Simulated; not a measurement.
# AlGeH₇Si: single points with varied inputs, part 2 of 2

Gaussian basis; the settings change from run to run.

### 7 B97/x2c-TZVPPall

Options: a grid of angular degree 11, relativity set to none.

Contents of in.yaml:

```yaml
crystal:
  periodic: [false, false, false]
  atoms:
    - {symbol: Si, position_ang: [-1.514184, 1.190980, -0.917180]}
    - {symbol: Al, position_ang: [0.727288, 0.203162, -0.719107]}
    - {symbol: Ge, position_ang: [1.204140, -1.277142, 1.213656]}
    - {symbol: H, position_ang: [-2.548729, 0.116587, -0.962324]}
    - {symbol: H, position_ang: [-1.695324, 2.045572, -2.123960]}
    - {symbol: H, position_ang: [-1.812700, 2.029146, 0.280891]}
    - {symbol: H, position_ang: [1.858640, 0.498392, -1.796917]}
    - {symbol: H, position_ang: [0.237857, -2.480190, 1.240653]}
    - {symbol: H, position_ang: [0.990961, -0.530166, 2.547248]}
    - {symbol: H, position_ang: [2.635149, -1.847340, 1.240141]}
basis:
  gaussian: {orbitals: x2c-TZVPPall, final_grid: {core_spheres: 5, valence_spheres: 4, degree: 11}}
hamiltonian: {xc: {name: B97}, pseudopotentials: {relativity: none}}
output: {forces: true}
```

The run is started by

```console
dft run in.yaml --threads 2 --pin off --events-out ev --progress --plain --max-ram 4352MiB
```

Standard output, cut to the lines that bear on the results:

```text
Functional definition: B97
  name "B97"
  cite "Becke, J. Chem. Phys. 107, 8554 (1997) doi:10.1063/1.475007"
[...]
      + integral(e_c_pw_opposite_spin*poly(b97_u_opposite, cos0, cos1, cos2))
1418 factors; their error is unknown
[...]
mean field -70840.08826748 eV, -2603.3252266934 hartree, gradient 7.2e-5 eV, S^2 0.000000; 0 other end points of the search recorded, 0 dependent functions left out
[...]
reference -70840.08830133 eV, -2603.3252279376 hartree; 33, 33 occupied and 197, 197 virtual orbitals, 1418 factors
WARN: the results are in doubt because the basis set is contracted for relativity, which is off
Total energy: -70840.08830133 eV, -2603.3252279376 hartree
Atom 0 at    -1.514184     1.190980    -0.917180 Å, force    -0.036929     0.061033    -0.069348 eV/Å
Atom 1 at     0.727288     0.203162    -0.719107 Å, force    -0.011875     0.036194    -0.043999 eV/Å
Atom 2 at     1.204140    -1.277142     1.213656 Å, force     0.151217    -0.358263     0.445583 eV/Å
Atom 3 at    -2.548729     0.116587    -0.962324 Å, force    -0.019320    -0.012848    -0.016168 eV/Å
Atom 4 at    -1.695324     2.045572    -2.123960 Å, force    -0.029834     0.005144     0.010763 eV/Å
Atom 5 at    -1.812700     2.029146     0.280891 Å, force    -0.002338     0.026079     0.005037 eV/Å
Atom 6 at     1.858640     0.498392    -1.796917 Å, force     0.013930    -0.000069    -0.006509 eV/Å
Atom 7 at     0.237857    -2.480190     1.240653 Å, force     0.168075     0.236058    -0.022461 eV/Å
Atom 8 at     0.990961    -0.530166     2.547248 Å, force     0.028939    -0.120477    -0.262704 eV/Å
Atom 9 at     2.635149    -1.847340     1.240141 Å, force    -0.261864     0.127149    -0.040193 eV/Å
Dipole moment:     0.042312     0.040313    -0.085277 e Å
In doubt: the basis set is contracted for relativity, which is off
```

It took 13 s on 2 threads of Intel Xeon at 2.50GHz, shared host; peak memory 0.64 GiB.

Largest force 0.591 eV/Å, dipole 0.50 D. The log holds a warning on this run.

### 8 PBE0-DH/def2-TZVPD

Options: atoms shaken by 0.03 Å, density fitting with cc-pVTZ-jkfit, high accuracy.

Contents of in.yaml:

```yaml
crystal:
  periodic: [false, false, false]
  atoms:
    - {symbol: Si, position_ang: [-1.549280, 1.202451, -0.877000]}
    - {symbol: Al, position_ang: [0.707110, 0.206257, -0.678641]}
    - {symbol: Ge, position_ang: [1.232143, -1.257796, 1.254775]}
    - {symbol: H, position_ang: [-2.582779, 0.064680, -0.932580]}
    - {symbol: H, position_ang: [-1.656136, 2.031554, -2.148340]}
    - {symbol: H, position_ang: [-1.844776, 2.006205, 0.342919]}
    - {symbol: H, position_ang: [1.850661, 0.524354, -1.818167]}
    - {symbol: H, position_ang: [0.208796, -2.452685, 1.238894]}
    - {symbol: H, position_ang: [0.992308, -0.498167, 2.496269]}
    - {symbol: H, position_ang: [2.611390, -1.881732, 1.242898]}
basis:
  gaussian: {orbitals: def2-TZVPD, fitting: {mean_field: cc-pVTZ-jkfit}}
hamiltonian: {xc: {name: PBE0-DH}}
accuracy: high
output: {forces: true}
```

Launched as before.

Standard output, cut to the lines that bear on the results:

```text
Functional definition: PBE0-DH
  name "PBE0-DH"
  cite "Brémond & Adamo, J. Chem. Phys. 135, 024106 (2011) doi:10.1063/1.3604569"
  cite "Perdew, Burke & Ernzerhof, Phys. Rev. Lett. 77, 3865 (1996) doi:10.1103/PhysRevLett.77.3865"
[...]
659 factors; integrals over basis functions are off by at most 1.9e-1 eV
[...]
mean field -71086.97322136 eV, -2612.3980814040 hartree, gradient 3.6e-8 eV, S^2 0.000000; 0 other end points of the search recorded, 0 dependent functions left out
19 core orbitals not correlated: weight in the atoms' cores, before any rotation towards them, 1.000 or more for the frozen orbitals, at most 0.000 for the correlated occupied ones
reference -71086.97322435 eV, -2612.3980815139 hartree; 14, 14 occupied and 170, 170 virtual orbitals, 659 factors
second order -15.58861461 eV of doubles, -0.00000000 eV of singles
[...]
Total energy: -71088.92180118 eV, -2612.4696903915 hartree
Atom 0 at    -1.549280     1.202451    -0.877000 Å, force    -0.216543    -0.525060    -0.428690 eV/Å
Atom 1 at     0.707110     0.206257    -0.678641 Å, force     0.424484     0.164686    -0.486231 eV/Å
Atom 2 at     1.232143    -1.257796     1.254775 Å, force    -0.637089    -0.830617    -1.210262 eV/Å
Atom 3 at    -2.582779     0.064680    -0.932580 Å, force     0.499358     0.671047    -0.010816 eV/Å
Atom 4 at    -1.656136     2.031554    -2.148340 Å, force    -0.102302    -0.256135     0.619746 eV/Å
Atom 5 at    -1.844776     2.006205     0.342919 Å, force    -0.060828     0.061064    -0.182922 eV/Å
Atom 6 at     1.850661     0.524354    -1.818167 Å, force    -0.491992    -0.137633     0.472097 eV/Å
Atom 7 at     0.208796    -2.452685     1.238894 Å, force     0.345458     0.411602     0.064727 eV/Å
Atom 8 at     0.992308    -0.498167     2.496269 Å, force    -0.088337     0.503357     1.078153 eV/Å
Atom 9 at     2.611390    -1.881732     1.242898 Å, force     0.327790    -0.062311     0.084198 eV/Å
Dipole moment:     0.031513     0.056716    -0.003352 e Å
```

Wall time 53 s (2 threads of Intel Xeon at 2.50GHz, shared host); peak memory 0.57 GiB.

Largest force 1.600 eV/Å, dipole 0.31 D.

### 9 CAM-B3LYP/STO-3G

Set apart from the defaults: charge -1, multiplicity 2, coordinates scaled by 1.25, finite nuclei, D3(BJ) with three-body dispersion, high accuracy, the search for lower states set to full.

Contents of in.yaml:

```yaml
crystal:
  periodic: [false, false, false]
  atoms:
    - {symbol: Si, position_ang: [-1.892730, 1.488725, -1.146475]}
    - {symbol: Al, position_ang: [0.909110, 0.253952, -0.898884]}
    - {symbol: Ge, position_ang: [1.505175, -1.596428, 1.517070]}
    - {symbol: H, position_ang: [-3.185911, 0.145733, -1.202905]}
    - {symbol: H, position_ang: [-2.119155, 2.556965, -2.654949]}
    - {symbol: H, position_ang: [-2.265875, 2.536433, 0.351114]}
    - {symbol: H, position_ang: [2.323301, 0.622989, -2.246146]}
    - {symbol: H, position_ang: [0.297322, -3.100237, 1.550816]}
    - {symbol: H, position_ang: [1.238701, -0.662707, 3.184060]}
    - {symbol: H, position_ang: [3.293937, -2.309175, 1.550176]}
basis:
  gaussian: {orbitals: STO-3G, nuclear_model: gaussian}
total_charge: -1
magnetization: {spin_polarized: true, initial_magnetization: 1}
hamiltonian: {xc: {name: CAM-B3LYP}, dispersion: d3bjatm}
accuracy: high
scf: {lower_state_search: full}
output: {forces: true}
```

Launched as before.

Standard output, cut to the lines that bear on the results:

```text
Functional definition: CAM-B3LYP
  name "CAM-B3LYP"
  cite "Yanai, Tew & Handy, Chem. Phys. Lett. 393, 51 (2004) doi:10.1016/j.cplett.2004.06.011"
  cite "Iikura, Tsuneda, Yanai & Hirao, J. Chem. Phys. 115, 3540 (2001) doi:10.1063/1.1383587"
  cite "Becke, Phys. Rev. A 38, 3098 (1988) doi:10.1103/PhysRevA.38.3098"
  cite "Lee, Yang & Parr, Phys. Rev. B 37, 785 (1988) doi:10.1103/PhysRevB.37.785"
  cite "Vosko, Wilk & Nusair, Can. J. Phys. 58, 1200 (1980) doi:10.1139/p80-159"
[...]
  # Exact exchange under (alpha + beta erf(omega r))/r, Becke's under what is left of 1/r.
[...]
680 factors; integrals over basis functions are off by at most 3.0e-8 eV
274 factors; integrals over basis functions are off by at most 1.4e-9 eV
[...]
mean field -70267.97875385 eV, -2582.3005898572 hartree, gradient 3.6e-8 eV, S^2 0.771727; 0 other end points of the search recorded, 0 dependent functions left out
[...]
Atom 0 at    -1.892730     1.488725    -1.146475 Å, force    -0.931484     0.276313     0.136850 eV/Å
Atom 1 at     0.909110     0.253952    -0.898884 Å, force     0.653215     0.268979    -0.766849 eV/Å
Atom 2 at     1.505175    -1.596428     1.517070 Å, force     0.137817    -0.844622     1.185329 eV/Å
Atom 3 at    -3.185911     0.145733    -1.202905 Å, force     2.517011     3.549912     0.079002 eV/Å
Atom 4 at    -2.119155     2.556965    -2.654949 Å, force    -0.116484    -2.284562     3.580315 eV/Å
Atom 5 at    -2.265875     2.536433     0.351114 Å, force     0.276980    -2.269438    -3.702552 eV/Å
Atom 6 at     2.323301     0.622989    -2.246146 Å, force    -2.169248    -0.620181     2.147835 eV/Å
Atom 7 at     0.297322    -3.100237     1.550816 Å, force     3.008408     3.228868     0.401652 eV/Å
Atom 8 at     1.238701    -0.662707     3.184060 Å, force     0.755859    -2.602826    -3.505410 eV/Å
Atom 9 at     3.293937    -2.309175     1.550176 Å, force    -4.132075     1.297555     0.443828 eV/Å
Dipole moment:     0.507779    -0.355750     0.238502 e Å
```

Wall time 11 s (2 threads of Intel Xeon at 2.50GHz, shared host); peak memory 0.28 GiB.

Largest force 4.431 eV/Å, ⟨S²⟩ 0.772.

### 10 The runs in one table

```tsv
level	charge	multiplicity	geometry	functions	energy (eV)	time
PBE-QIDH/cc-pVDZ	0	1	shaken, point charge	98	-71073.758	10 s
BHLYP/cc-pVTZ	0	3	relaxed	209	-71104.276	1.8 min
SPW92/def2-TZVPD	0	1	shaken	203	-70957.703	3.8 s
B3LYP5/6-31G	1	2	relaxed	69	-71080.926	4.8 s
rPW86-PBE/def2-SVPD	0	1	shaken	142	-71124.461	29 s
B97/x2c-TZVPPall	0	1	relaxed	230	-70840.088	13 s
PBE0-DH/def2-TZVPD	0	1	shaken	203	-71088.922	53 s
CAM-B3LYP/STO-3G	-1	2	scaled	43	-70268.251	11 s
```

### 11 Results

What follows sums up all 2 parts.

| quantity | value |
| --- | --- |
| runs | 8 |
| quickest | SPW92/def2-TZVPD, 3.8 s |
| slowest | BHLYP/cc-pVTZ, 1.8 min |

What this shows: The runs differ in state or geometry as well as level, so their energies can't be set against each other. BHLYP/cc-pVTZ took 28 times as long as SPW92/def2-TZVPD. The jobs differ in tasks and options as well as level.
